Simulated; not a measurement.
# CsAgAs: a trial structure relaxed

The task: take a trial cell of CsAgAs to zero force and stress.

Computed with an electronic-structure code (DFT PBE, scalar-relativistic, plane waves, PAW, unless a step's input says otherwise).

2 further runs of the same task are left out: 1 that didn't finish, 1 set aside as unsound or not needed.

## (1) The starting structure

Symmetry: P-6m2, No. 187, hexagonal system. The conventional cell has a = 4.724 Å, b = 4.724 Å, c = 4.719 Å, α = 90.00°, β = 90.00°, γ = 120.00°. Cs (site symmetry -6m2) is surrounded by 6 As at 3.61 Å and 6 Ag at 3.61 Å. Ag (site symmetry -6m2) is surrounded by 3 As at 2.73 Å. Around As (site symmetry -6m2) lie 3 Ag at 2.73 Å and 6 Cs at 3.61 Å.

Coordinates:

```
CELL_PARAMETERS angstrom
4.72361 0.00000 0.00000
-2.36180 4.09077 0.00000
0.00000 0.00000 4.71865
ATOMIC_POSITIONS crystal
Cs 0.66667 0.33333 0.50000
Ag 0.00000 0.00000 0.00000
As 0.33333 0.66667 0.00000
```

A structure generator made this guess: species swapped into a database cell of PrNiAs (P-6m2, No. 187), with Cs on the Pr sites, As on the Ni sites and Ag on the As sites. Lengths come from tabulated atomic sizes and are only a guess.

## (2) The guess as it stands, on a coarse mesh

Contents of input.yaml:

```yaml
crystal:
  lattice:
    - [4.72360974, 0.0, 0.0]
    - [-2.36180487, 4.09076603, 0.0]
    - [0.0, 0.0, 4.71864953]
  atoms:
    - { symbol: Cs, position: [0.66666667, 0.33333333, 0.5] }
    - { symbol: Ag, position: [0.0, 0.0, 0.0] }
    - { symbol: As, position: [0.33333333, 0.66666667, 0.0] }
basis:
  ecutwfc: 420
kpoints:
  mp_grid: { grid: [6, 6, 4] }
hamiltonian:
  xc: pbe
scf:
  occupations: { method: gaussian, width: 0.1 }
  lower_state_search: "off"
output:
  forces: true
  stress: true
  eigenvalues: true
```

On the command line:

```
> dft run input.yaml --threads 1 --pin off --max-ram 2048MiB --backend cpu --events-out ev --progress --plain --runs-dir out
```

Output (excerpt; [...] marks lines left out):

```text
Warning: RAYON_NUM_THREADS=1 ignored (pool sized by the plan → 1); use --threads N
[...]
Pseudopotentials: kind: paw
Pseudopotential: Cs, paw, valence charge 9, recommended cutoff 420 eV (normal), Cs.paw
Pseudopotential: Ag, paw, valence charge 19, recommended cutoff 420 eV (normal), Ag.paw
Pseudopotential: As, paw, valence charge 15, recommended cutoff 420 eV (normal), As.paw
Functional definition: PBE
[...]
Crystal: 3 atoms, lattice volume = 91.179 Å³
Basis set: ecut = 420 eV, 1773 PW (Γ), exchange–correlation on 64×64×64 points (8 copies of the dense FFT grid, shifted against one another)
Bands: 26, of which v1, the nominal top of the filled ones, is band 22 counted from 1 (21 counted from 0)
Symmetry: 12 space group operations
Space group: P-6m2 (ITA 187), of the structure as read, at distance tolerance 4.5e-5 Å
k-points: 21 of 144 (time reversal used)
[...]
SCF iter   1: F=—  HF=-18117.512291 eV  |F-HF|=—  |Δ(HF+E_count)|=         —  Δρ=1.29e-3  dr2=1.79e-3  ethr=1.77e-3  ⟨swp⟩=5.9  Hψ=2239  notcnv=0
[...]
SCF iter   8: F=-18117.514163 eV  HF=-18117.514163 eV  |F-HF|=1.59e-8  |Δ(HF+E_count)|=   2.67e-8  Δρ=3.75e-6  dr2=1.89e-8  ethr=2.33e-10  ⟨swp⟩=4.3  Hψ=1806  notcnv=0
[...]
SCF converged after 8 iterations
Free energy (F): -18117.514163 eV
[...]
E sigma→0 (E₀):  -18117.501877 eV
Entropy (-TS):   -0.024573 eV (-8.191 meV/atom)
Fermi energy:    8.056098 eV
[...]
--- Forces (eV/Å), atoms counted from 1 ---
  atom   1  Cs    -0.00000000     0.00000000     0.00000000
  atom   2  Ag     0.00000000    -0.00000000     0.00000000
  atom   3  As    -0.00000000     0.00000000     0.00000000
[...]
--- Stress (GPa, compression-positive) ---
        0.105671       0.000000       0.000000
        0.000000       0.105671       0.000000
        0.000000       0.000000       5.185421
  P = ⅓ Tr σ = 1.7989 GPa (17.989 kbar)
--- Band table (eV; the first three rows and the last of 21) ---
  k-point 0: bands = ["-83.4053", "-46.8865", "-46.8865", "-46.8806", "-26.5694", "-26.5694", "-26.5572", "-26.5572", "-26.5535", "-12.9540", "-1.7866", "0.1232", "0.2404", "0.2404", "3.7138", "3.7138", "4.2541", "4.2699", "4.2699", "8.2300", "8.5254", "8.5254", "8.8868", "11.0942", [...]
[...]
```

Wall time 4.7 s (1 thread of Arm Neoverse V2, shared host); peak memory 0.34 GiB.

From the probe: pressure 1.8 GPa, largest force 0.00 eV/Å, gap on this mesh none (metal). The coarse relaxation is skipped.

## (3) Full relaxation

input.yaml: that of step 2 with these lines changed.

```diff
@@ -12,3 +12,3 @@
 kpoints:
-  mp_grid: { grid: [6, 6, 4] }
+  mp_grid: { grid: [12, 12, 10] }
 hamiltonian:
@@ -17,3 +17,2 @@
   occupations: { method: gaussian, width: 0.1 }
-  lower_state_search: "off"
 output:
@@ -22 +21,6 @@
   eigenvalues: true
+relax:
+  adjacent_minimum: "off"
+  f_tol: 0.01
+  max_steps: 80
+  cell: { stress_tol: 0.05 }
```

On the command line:

```
> dft run input.yaml --threads 1 --pin off --max-ram 2048MiB --backend cpu --events-out ev --progress --plain --runs-dir out
```

Output:

```text
Warning: RAYON_NUM_THREADS=1 ignored (pool sized by the plan → 1); use --threads N
Engine: dft, aarch64-unknown-linux-gnu
Pseudopotentials: kind: paw
Pseudopotential: Cs, paw, valence charge 9, recommended cutoff 420 eV (normal), Cs.paw
Pseudopotential: Ag, paw, valence charge 19, recommended cutoff 420 eV (normal), Ag.paw
Pseudopotential: As, paw, valence charge 15, recommended cutoff 420 eV (normal), As.paw
Functional definition: PBE
  parameter kappa = 0.804
  parameter beta = 0.06672455060314922
  exchange = pbe_x(kappa = kappa, mu = beta*pi^2/3)
  correlation = pbe_c(beta = beta)
Crystal: 3 atoms, lattice volume = 91.179 Å³
Basis set: ecut = 420 eV, 1773 PW (Γ), exchange–correlation on 64×64×64 points (8 copies of the dense FFT grid, shifted against one another)
Bands: 26, of which v1, the nominal top of the filled ones, is band 22 counted from 1 (21 counted from 0)
Symmetry: 12 space group operations
Space group: P-6m2 (ITA 187), of the structure as read, at distance tolerance 4.5e-5 Å
k-points: 114 of 1440 (time reversal used)
Non-local potential: Cs, projectors of the file, l = 0: 3, l = 1: 2, l = 2: 2, l = 3: 2
Non-local potential: Ag, projectors of the file, l = 0: 3, l = 1: 2, l = 2: 2, l = 3: 1
Non-local potential: As, projectors of the file, l = 0: 2, l = 1: 2, l = 2: 3, l = 3: 1
PAW form: soft (Blöchl's): semilocal exchange-correlation on the pseudo side does not see the compensation charge
PAW one-centre angular grid: Cs, 194 points (default); XC on 64 Gauss nodes
PAW one-centre angular grid: Ag, 590 points (default); XC on 64 Gauss nodes
PAW one-centre angular grid: As, 590 points (default); XC on 64 Gauss nodes
Initial density: superposition of atomic densities (neutral atoms: chi_scale 0, normalization atom), corrected by the library's trained network
Initial wavefunctions: pseudopotential atomic-orbital guess
Functional: x = pbe(κ = 0.804, μ = 0.2195149727645171), c = pbe(β = 0.06672455060314922)
SCF iter   1: F=—  HF=-18117.499988 eV  |F-HF|=—  |Δ(HF+E_count)|=         —  Δρ=1.60e-3  dr2=3.25e-3  ethr=1.77e-3  ⟨swp⟩=5.8  Hψ=12153  notcnv=0
preconditioner: auto → LDOS  [metal: Δε(μ)=0.005 eV  Ē_g=8.767 eV  σ=0.100 eV  W_gap=0.03  n_scr=20 (ndim 8)  ℏωp=18.6 eV  f_vac=0.036  D(μ)=5.00/eV (n_scr^D=58)  β→1.0]
SCF iter   2: F=—  HF=-18117.501365 eV  |F-HF|=—  |Δ(HF+E_count)|=   1.38e-3  Δρ=6.57e-4  dr2=6.39e-4  ethr=7.57e-6  ⟨swp⟩=2.1  Hψ=5197  notcnv=0
SCF iter   3: F=—  HF=-18117.501376 eV  |F-HF|=—  |Δ(HF+E_count)|=   1.07e-5  Δρ=2.93e-4  dr2=1.34e-4  ethr=1.49e-6  ⟨swp⟩=2.0  Hψ=4239  notcnv=0
SCF iter   4: F=—  HF=-18117.501355 eV  |F-HF|=—  |Δ(HF+E_count)|=   2.03e-5  Δρ=1.44e-4  dr2=1.89e-5  ethr=3.10e-7  ⟨swp⟩=2.0  Hψ=4343  notcnv=0
SCF iter   5: F=—  HF=-18117.501353 eV  |F-HF|=—  |Δ(HF+E_count)|=   2.46e-6  Δρ=3.84e-5  dr2=1.68e-6  ethr=4.39e-8  ⟨swp⟩=2.0  Hψ=5236  notcnv=0
SCF iter   6: F=—  HF=-18117.501353 eV  |F-HF|=—  |Δ(HF+E_count)|=   4.65e-8  Δρ=1.35e-5  dr2=2.46e-7  ethr=3.91e-9  ⟨swp⟩=2.0  Hψ=4959  notcnv=0
SCF iter   7: F=-18117.501353 eV  HF=-18117.501353 eV  |F-HF|=8.86e-8  |Δ(HF+E_count)|=   1.61e-8  Δρ=7.14e-6  dr2=9.37e-8  ethr=2.33e-10  ⟨swp⟩=4.3  Hψ=10534  notcnv=0
SCF 1 converged in 7 iterations: F = -18117.501353 eV  dr2 = 9.37e-8
relax step   1: F+E_penalty+E_count = -18117.50135272 eV  Δ(F+E_penalty+E_count) = +0.000e0 eV  max|allowed force component| = 5.441e-17 eV/Å  Δτ_max = 0.0000 Å  P = +1.758 GPa  Ω = 91.179 Å³  (7 SCF iters, dr2 threshold 1.00e-7 eV, accepted)
Crystal: 3 atoms, lattice volume = 94.506 Å³
Basis set: ecut = 420 eV, 1871 PW (Γ), exchange–correlation on 64×64×64 points (8 copies of the dense FFT grid, shifted against one another)
Initial density: handed on by an earlier stage of this run
Initial wavefunctions: those handed on with the density
iter 1 solved again at ethr=2.33e-5 eV; its pass at ethr=3.10e-3 eV (dr2=1.00e-2 eV) is discarded
SCF iter   1: F=—  HF=-18117.643304 eV  |F-HF|=—  |Δ(HF+E_count)|=         —  Δρ=3.00e-3  dr2=9.25e-3  ethr=2.33e-5  ⟨swp⟩=2.4  Hψ=17480  notcnv=0
preconditioner: auto → LDOS  [metal: Δε(μ)=0.007 eV  Ē_g=8.795 eV  σ=0.100 eV  W_gap=0.04  n_scr=20 (ndim 8)  ℏωp=18.3 eV  f_vac=0.044  D(μ)=5.54/eV (n_scr^D=58)  β→1.0]
SCF iter   2: F=—  HF=-18117.642023 eV  |F-HF|=—  |Δ(HF+E_count)|=   1.28e-3  Δρ=1.52e-3  dr2=4.09e-3  ethr=2.15e-5  ⟨swp⟩=2.0  Hψ=4293  notcnv=0
SCF iter   3: F=—  HF=-18117.641283 eV  |F-HF|=—  |Δ(HF+E_count)|=   7.40e-4  Δρ=8.34e-4  dr2=1.28e-3  ethr=9.52e-6  ⟨swp⟩=2.0  Hψ=4137  notcnv=0
SCF iter   4: F=—  HF=-18117.641218 eV  |F-HF|=—  |Δ(HF+E_count)|=   6.42e-5  Δρ=6.30e-4  dr2=5.57e-4  ethr=2.98e-6  ⟨swp⟩=2.1  Hψ=4827  notcnv=0
SCF iter   5: F=—  HF=-18117.641070 eV  |F-HF|=—  |Δ(HF+E_count)|=   1.49e-4  Δρ=1.55e-4  dr2=3.86e-5  ethr=1.30e-6  ⟨swp⟩=2.0  Hψ=4969  notcnv=0
SCF iter   6: F=—  HF=-18117.641028 eV  |F-HF|=—  |Δ(HF+E_count)|=   4.16e-5  Δρ=4.72e-5  dr2=3.49e-6  ethr=8.97e-8  ⟨swp⟩=2.0  Hψ=4968  notcnv=0
SCF iter   7: F=—  HF=-18117.641029 eV  |F-HF|=—  |Δ(HF+E_count)|=   6.37e-7  Δρ=2.52e-5  dr2=8.69e-7  ethr=8.11e-9  ⟨swp⟩=2.0  Hψ=5001  notcnv=0
SCF iter   8: F=-18117.641029 eV  HF=-18117.641029 eV  |F-HF|=2.91e-8  |Δ(HF+E_count)|=   1.65e-7  Δρ=7.73e-6  dr2=1.11e-7  ethr=6.98e-10  ⟨swp⟩=5.5  Hψ=13069  notcnv=0
SCF 2 converged in 8 iterations: F = -18117.641029 eV  dr2 = 1.11e-7
relax step   2: F+E_penalty+E_count = -18117.64102909 eV  Δ(F+E_penalty+E_count) = -1.397e-1 eV  max|allowed force component| = 1.069e-16 eV/Å  Δτ_max = 0.0000 Å  P = +0.776 GPa  Ω = 94.506 Å³  energy of the carried Pulay correction = -3.693e-4 eV  (8 SCF iters, dr2 threshold 3.00e-7 eV, accepted)
Crystal: 3 atoms, lattice volume = 95.302 Å³
iter 1 solved again at ethr=2.74e-5 eV; its pass at ethr=3.10e-3 eV (dr2=1.18e-2 eV) is discarded
SCF iter   1: F=—  HF=-18117.784486 eV  |F-HF|=—  |Δ(HF+E_count)|=         —  Δρ=3.05e-3  dr2=1.09e-2  ethr=2.74e-5  ⟨swp⟩=2.1  Hψ=17376  notcnv=0
preconditioner: auto → LDOS  [metal: Δε(μ)=0.002 eV  Ē_g=8.832 eV  σ=0.100 eV  W_gap=0.01  n_scr=20 (ndim 8)  ℏωp=18.2 eV  f_vac=0.051  D(μ)=5.28/eV (n_scr^D=58)  β→1.0]
SCF iter   2: F=—  HF=-18117.783441 eV  |F-HF|=—  |Δ(HF+E_count)|=   1.05e-3  Δρ=1.33e-3  dr2=3.53e-3  ethr=2.53e-5  ⟨swp⟩=2.3  Hψ=4668  notcnv=0
SCF iter   3: F=—  HF=-18117.782833 eV  |F-HF|=—  |Δ(HF+E_count)|=   6.09e-4  Δρ=9.33e-4  dr2=1.34e-3  ethr=8.21e-6  ⟨swp⟩=2.0  Hψ=3994  notcnv=0
SCF iter   4: F=—  HF=-18117.782729 eV  |F-HF|=—  |Δ(HF+E_count)|=   1.03e-4  Δρ=3.41e-4  dr2=2.80e-4  ethr=3.11e-6  ⟨swp⟩=2.0  Hψ=4910  notcnv=0
SCF iter   5: F=—  HF=-18117.782654 eV  |F-HF|=—  |Δ(HF+E_count)|=   7.56e-5  Δρ=1.16e-4  dr2=1.86e-5  ethr=6.52e-7  ⟨swp⟩=2.0  Hψ=5047  notcnv=0
SCF iter   6: F=—  HF=-18117.782659 eV  |F-HF|=—  |Δ(HF+E_count)|=   5.36e-6  Δρ=3.89e-5  dr2=2.41e-6  ethr=4.33e-8  ⟨swp⟩=2.0  Hψ=5125  notcnv=0
SCF iter   7: F=-18117.782662 eV  HF=-18117.782662 eV  |F-HF|=9.05e-8  |Δ(HF+E_count)|=   2.46e-6  Δρ=8.33e-6  dr2=6.70e-8  ethr=6.98e-10  ⟨swp⟩=5.4  Hψ=15612  notcnv=0
SCF 3 converged in 7 iterations: F = -18117.782662 eV  dr2 = 6.70e-8
relax step   3: F+E_penalty+E_count = -18117.78266181 eV  Δ(F+E_penalty+E_count) = -1.416e-1 eV  max|allowed force component| = 5.019e-17 eV/Å  Δτ_max = 0.0000 Å  P = +0.720 GPa  Ω = 95.302 Å³  energy of the carried Pulay correction = -4.174e-4 eV  (7 SCF iters, dr2 threshold 3.00e-7 eV, accepted)
[... from here on, the SCF cycles and remarks between the steps are left out ...]
relax step   4: F+E_penalty+E_count = -18117.88874089 eV  Δ(F+E_penalty+E_count) = -1.061e-1 eV  max|allowed force component| = 5.392e-17 eV/Å  Δτ_max = 0.0000 Å  P = +0.608 GPa  Ω = 96.317 Å³  energy of the carried Pulay correction = -4.899e-4 eV  (7 SCF iters, dr2 threshold 3.00e-7 eV, accepted)
relax step   5: F+E_penalty+E_count = -18117.93667628 eV  Δ(F+E_penalty+E_count) = -4.794e-2 eV  max|allowed force component| = 1.337e-16 eV/Å  Δτ_max = 0.0000 Å  P = -0.011 GPa  Ω = 98.601 Å³  energy of the carried Pulay correction = -7.106e-4 eV  (7 SCF iters, dr2 threshold 3.00e-7 eV, accepted)
relax step   6: F+E_penalty+E_count = -18117.93904267 eV  Δ(F+E_penalty+E_count) = -2.366e-3 eV  max|allowed force component| = 7.999e-17 eV/Å  Δτ_max = 0.0000 Å  P = -0.100 GPa  Ω = 98.926 Å³  energy of the carried Pulay correction = -7.355e-4 eV  (6 SCF iters, dr2 threshold 3.00e-7 eV, accepted)
relax step   7: F+E_penalty+E_count = -18117.93917070 eV  Δ(F+E_penalty+E_count) = -1.280e-4 eV  max|allowed force component| = 5.387e-17 eV/Å  Δτ_max = 0.0000 Å  P = +0.020 GPa  Ω = 98.583 Å³  energy of the carried Pulay correction = -6.961e-4 eV  (6 SCF iters, dr2 threshold 2.96e-8 eV, accepted)
relax step   8: F+E_penalty+E_count = -18117.96616485 eV  Δ(F+E_penalty+E_count) = -2.699e-2 eV  max|allowed force component| = 4.910e-17 eV/Å  Δτ_max = 0.0000 Å  P = +0.477 GPa  Ω = 98.583 Å³  stress off target by 1.27e0 GPa  SCF on the basis re-selected at this cell (its energy is not comparable with the rows above)  (9 SCF iters)
relax step   9: F+E_penalty+E_count = -18117.97627569 eV  Δ(F+E_penalty+E_count) = -1.011e-2 eV  max|allowed force component| = 1.045e-16 eV/Å  Δτ_max = 0.0000 Å  P = +0.204 GPa  Ω = 100.065 Å³  energy of the carried Pulay correction = -1.550e-4 eV  (5 SCF iters, dr2 threshold 3.00e-7 eV, accepted)
relax step  10: F+E_penalty+E_count = -18117.97874507 eV  Δ(F+E_penalty+E_count) = -2.469e-3 eV  max|allowed force component| = 7.980e-17 eV/Å  Δτ_max = 0.0000 Å  P = +0.025 GPa  Ω = 101.190 Å³  energy of the carried Pulay correction = -2.808e-4 eV  (5 SCF iters, dr2 threshold 3.00e-7 eV, accepted)
iter 1 solved again at ethr=1.38e-7 eV; its pass at ethr=3.10e-3 eV (dr2=5.92e-5 eV) is discarded
SCF iter   1: F=—  HF=-18117.978948 eV  |F-HF|=—  |Δ(HF+E_count)|=         —  Δρ=5.68e-5  dr2=4.95e-7  ethr=1.38e-7  ⟨swp⟩=3.1  Hψ=20501  notcnv=0
preconditioner: auto → LDOS  [metal: Δε(μ)=0.005 eV  Ē_g=8.806 eV  σ=0.100 eV  W_gap=0.03  n_scr=22 (ndim 8)  ℏωp=17.7 eV  f_vac=0.069  D(μ)=3.84/eV (n_scr^D=22)  β→1.0]
SCF iter   2: F=—  HF=-18117.978990 eV  |F-HF|=—  |Δ(HF+E_count)|=   4.22e-5  Δρ=1.37e-5  dr2=1.17e-7  ethr=1.15e-9  ⟨swp⟩=2.0  Hψ=5419  notcnv=0
SCF iter   3: F=—  HF=-18117.978990 eV  |F-HF|=—  |Δ(HF+E_count)|=   5.56e-8  Δρ=4.21e-6  dr2=1.62e-8  ethr=2.72e-10  ⟨swp⟩=2.0  Hψ=5410  notcnv=0
SCF iter   4: F=—  HF=-18117.978990 eV  |F-HF|=—  |Δ(HF+E_count)|=   3.07e-8  Δρ=1.26e-6  dr2=3.09e-9  ethr=3.77e-11  ⟨swp⟩=3.0  Hψ=5576  notcnv=0
SCF iter   5: F=—  HF=-18117.978990 eV  |F-HF|=—  |Δ(HF+E_count)|=   2.82e-9  Δρ=3.95e-7  dr2=3.05e-10  ethr=7.19e-12  ⟨swp⟩=2.0  Hψ=4961  notcnv=0
SCF iter   6: F=—  HF=-18117.978990 eV  |F-HF|=—  |Δ(HF+E_count)|=  1.13e-10  Δρ=2.13e-7  dr2=9.39e-11  ethr=1.00e-12  ⟨swp⟩=2.0  Hψ=4925  notcnv=0
SCF iter   7: F=-18117.978990 eV  HF=-18117.978990 eV  |F-HF|=1.09e-11  |Δ(HF+E_count)|=  7.28e-12  Δρ=9.38e-8  dr2=1.64e-11  ethr=1.00e-12  ⟨swp⟩=6.0  Hψ=13082  notcnv=0
SCF 11 converged in 7 iterations: F = -18117.978990 eV  dr2 = 1.64e-11
relax step  11: F+E_penalty+E_count = -18117.97899031 eV  Δ(F+E_penalty+E_count) = -2.452e-4 eV  max|allowed force component| = 7.960e-17 eV/Å  Δτ_max = 0.0000 Å  P = +0.021 GPa  Ω = 101.190 Å³  stress off target by 2.66e-2 GPa  SCF on the basis re-selected at this cell (its energy is not comparable with the rows above)  (7 SCF iters)
basis re-selected at this cell: Δ(F+E_penalty+E_count) = -2.452e-4 eV, ΔP = -0.004 GPa vs the last step (what re-selecting the basis moved, of the pressure what is left beyond the Pulay correction that the steps carried, after the strain that the cell walked since its last selection, with what the two solves' SCF thresholds leave and, on support functions, any second-order correction that the steps lacked; it is no measure of the basis error at this ecutwfc). This SCF's stress stands 2.66e-2 GPa from its target on what of the cell is left free (relax.cell.stress_tol is 5.00e-2 GPa) and its largest allowed force component is 7.96e-17 eV/Å (relax.f_tol is 1.00e-2 eV/Å): within both
SCF converged after 7 iterations
Free energy (F): -18117.978990 eV
Harris-Foulkes:  -18117.978990 eV  (|F-HF|=1.09e-11)
Internal energy: -18117.959801 eV  (E = F + TS)
E sigma→0 (E₀):  -18117.969396 eV
Entropy (-TS):   -0.019189 eV (-6.396 meV/atom)
Fermi energy:    7.167342 eV
--- Per-component energies (eV) ---
  E_band       = -713.203536
  E_kinetic    = 771.907700
  E_local      = -6684.460203  (includes V_loc(G=0)·N_el)
  E_nonlocal   = -560.925755
  E_hartree    = 3200.147728
  E_xc         = -437.935094
  E_vxc        = -439.950924  (∫ρ·V_xc dr)
  E_paw        = -10803.690856  (= ΣΔE_a)
  E_vpaw       = -200.070297  (= ΣTr[D̂ρ^β])
  E_aug_tail   = 0.000322  (compensation charges beyond the density's cutoff)
  E_ewald      = -3603.003644
  E_smearing   = -0.019189  (= −TS)
  E_closure    = 0.000000  (closes the sum)
  Σ components = -18117.978990   (vs F -18117.978990, Δ=0.00e0)
--- Forces (eV/Å), atoms counted from 1 ---
  atom   1  Cs    -0.00000000    -0.00000000     0.00000000
  atom   2  Ag     0.00000000    -0.00000000     0.00000000
  atom   3  As     0.00000000     0.00000000     0.00000000
  max |Σ_I F_I| component: 9.43e-17 eV/Å
--- Stress (GPa, compression-positive) ---
        0.018936      -0.000000       0.000000
       -0.000000       0.018936       0.000000
        0.000000       0.000000       0.026601
  P = ⅓ Tr σ = 0.0215 GPa (0.215 kbar)
--- Band table (eV; the first three rows and the last of 114) ---
  k-point 0: bands = ["-84.4694", "-47.9725", "-47.9725", "-47.8767", "-27.4732", "-27.4732", "-27.4068", "-27.4068", "-27.3901", "-14.6170", "-2.9540", "-1.4763", "-1.2140", "-1.2140", "2.3778", "2.3778", "3.2976", "3.2976", "3.3722", "6.5078", "8.4480", "8.5100", "8.5100", "9.6399", "12.2612", "12.2612"]
  k-point 1: bands = ["-84.4694", "-47.9725", "-47.9725", "-47.8767", "-27.4732", "-27.4732", "-27.4068", "-27.4068", "-27.3901", "-14.6168", "-2.9862", "-1.4286", "-1.2135", "-1.2135", "2.3763", "2.3763", "3.2982", "3.2982", "3.3817", "6.3586", "8.5197", "8.5197", "8.5999", "9.6836", "12.1929", "12.1929"]
  k-point 2: bands = ["-84.4694", "-47.9725", "-47.9725", "-47.8767", "-27.4732", "-27.4732", "-27.4068", "-27.4068", "-27.3901", "-14.6162", "-3.0629", "-1.3107", "-1.2122", "-1.2122", "2.3722", "2.3722", "3.2998", "3.2998", "3.4088", "6.0330", "8.5452", "8.5452", "8.9301", "9.8052", "12.0569", "12.0569"]
  k-point 113: bands = ["-84.4694", "-47.9728", "-47.9726", "-47.8767", "-27.4739", "-27.4738", "-27.4069", "-27.4068", "-27.3895", "-14.5462", "-2.4376", "-1.7165", "-1.6908", "-1.3556", "2.8597", "2.9644", "3.0899", "3.2176", "3.6628", "4.3774", "5.6421", "7.3157", "9.9140", "11.8994", "12.5310", "12.7325"]
--- Relaxed structure (9 steps of the walk, 9 accepted, 2 SCFs on fresh bases) ---
  F+E_penalty+E_count = -18117.97899031 eV   max|allowed force component| = 7.960e-17 eV/Å   (the final SCF, on the basis selected at the relaxed cell)
  cell:  # Å, volume = 101.1901 Å³
    - [4.452483729467422, 1.7096235845566758e-33, 0.0]
    - [-2.226241864733711, 3.8559640196556675, 0.0]
    - [0.0, 0.0, 5.893897670689834]
  atoms:
    - { symbol: Cs, position: [0.6666666666666666, 0.33333333333333326, 0.5] }
    - { symbol: Ag, position: [-3.886039843238353e-34, -1.0671451688952339e-33, 0.0] }
    - { symbol: As, position: [0.33333333333333326, 0.6666666666666665, 0.0] }
```

Wall time 5.5 min (1 thread of Arm Neoverse V2, shared host); peak memory 0.53 GiB.

Relaxation path:

```csv
step,energy from step 1 (eV/cell),largest force component (eV/Å),pressure (GPa),volume (Å³)
1,0.0000,0.0000,1.76,91.18
2,-0.1397,0.0000,0.78,94.51
3,-0.2813,0.0000,0.72,95.30
4,-0.3874,0.0000,0.61,96.32
5,-0.4353,0.0000,-0.01,98.60
6,-0.4377,0.0000,-0.10,98.93
7,-0.4378,0.0000,0.02,98.58
8,-0.4648,0.0000,0.48,98.58
9,-0.4749,0.0000,0.20,100.07
10,-0.4774,0.0000,0.03,101.19
11,-0.4776,0.0000,0.02,101.19
```

Step 1 is the start. Steps 8, 11 each repeat the geometry before them on a plane-wave basis chosen anew, so the energy can jump there without any move.

|  | before | after | change |
| --- | --- | --- | --- |
| a (Å) | 4.724 | 4.452 | -5.7 % |
| b (Å) | 4.724 | 4.452 | -5.7 % |
| c (Å) | 4.719 | 5.894 | +24.9 % |
| volume (Å³/atom) | 30.39 | 33.73 | +11.0 % |
| shortest distance (Å) | 2.727 | 2.571 | -5.7 % |
| space group (0.01 Å) | P-6m2 | P-6m2 | same |

The run keeps the 12 symmetry operations of the start, so it could not have lowered the symmetry.

## (4) A run with other settings

Contents of input.yaml:

```yaml
crystal:
  lattice:
    - [4.4524837295, 0.0, 0.0]
    - [-2.2262418647, 3.8559640197, 0.0]
    - [0.0, 0.0, 5.8938976707]
  atoms:
    - { symbol: Cs, position: [0.6666666667, 0.3333333333, 0.5] }
    - { symbol: Ag, position: [0.0, 0.0, 0.0] }
    - { symbol: As, position: [0.3333333333, 0.6666666667, 0.0] }
basis:
  ecutwfc: 420
kpoints:
  mp_grid: { grid: [12, 12, 10] }
hamiltonian:
  xc: pbe
  hubbard: { sites: [{ species: As, l: f, u_eff: 30.0 }] }
scf:
  occupations: { method: gaussian, width: 0.1 }
  max_iter: 75
output:
  forces: true
  eigenvalues: true
  stress: true
```

On the command line:

```
> dft run input.yaml --threads 1 --pin off --max-ram 2048MiB --backend cpu --events-out ev --progress --plain --runs-dir out
```

Output:

```text
Error: inconsistent input (hamiltonian.hubbard.sites[].l, hamiltonian.hubbard.sites[].shell): the file of As doesn't list 4f, and it can't be added: PBE doesn't bind the shell 4f of the free atom, whose level lies at +1.10 eV. Type an atom or ion with it (hamiltonian.pseudopotentials.projection_atoms), take another file or name another shell
```

It took 0.17 s on 1 thread of Arm Neoverse V2, shared host; peak memory 0.082 GiB.

## (5) Diagnosis

Nothing was computed: the input was turned down at the start. Its message: «inconsistent input (hamiltonian.hubbard.sites[].l, hamiltonian.hubbard.sites[].shell): the file of As doesn't list 4f, and it can't be added: PBE doesn't bind the shell 4f of the free atom, whose level lies at +1.10 eV ...»

In the input, hamiltonian.hubbard.sites is [{species: As, l: f, u_eff: 30.0}]. The Hubbard term names a species or shell that the system's potentials don't have.

What to do: delete hamiltonian.hubbard.sites.

[end of part 1 of 2]
